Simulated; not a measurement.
# V²⁺ in [Ar] 3d3: an all-electron calculation

Wanted: eigenvalues, radial structure and energy terms of the vanadium ion V2+.

The numbers are computed with a radial shooting solver on a logarithmic mesh, Libxc functionals (scalar-relativistic Kohn-Sham, r2SCAN, spin-polarised, spherical densities, finite nucleus; open shells are filled with parallel spins first), except any that are marked as measured or tabulated.

**1. The atom as given**

| Quantity | Value |
| --- | --- |
| element | vanadium (Z = 23) |
| charge | +2 |
| electrons | 21 |
| configuration | [Ar] 3d3 |
| nuclear rms radius | 3.6002 fm |

Outer shells as boxes (Hund's rule):

V²⁺
```
[Ar] core
3d [↑ ][↑ ][↑ ][  ][  ]
```

**2. Self-consistent calculation**

The run's settings:

```text
Z 23
configuration [Ar] 3d3 4s0 4p0
relativity scalar-relativistic
functional r2scan,r2scan
spin polarised
nucleus finite rms 3.6002 fm
c 137.035999084
```

Run with:

```bash
$ python run_ks.py task.json out
```

All runs below come from this command, one after another.

What does the calculation give?

The runs gave:

```
                        quantity                   value
                    total energy      -948.47952 hartree
exchange-correlation share of it                  4.75 %
                            −T/E                  1.0093
          highest occupied level       3d up, -22.326 eV
    most extended occupied level  3d up, <r> = 1.30 bohr
 radius at density 0.001 e/bohr³               3.11 bohr
    maxima of the radial density                       3
         ionisation energy, NIST        29.311 (exp.) eV
```

3 principal shells are occupied and 3 maxima appear in the radial density. −T/E is 1.009: with relativity the kinetic term as defined here no longer equals −E. The top level binds by 22.326 eV, 76 % of the NIST ionisation energy of 29.311 eV; the potential of a semilocal functional falls off too fast, so its top eigenvalue is too shallow. Open shells are spherical and high-spin; term and fine-structure splittings are not resolved.

**Sources of the measured values.**

NIST reports: ionisation energy of V²⁺ 29.3111 eV.

Timing: the run behind this took 0.15 s on one thread of Intel Xeon Platinum 8488C. The host was shared, so the time is rough.
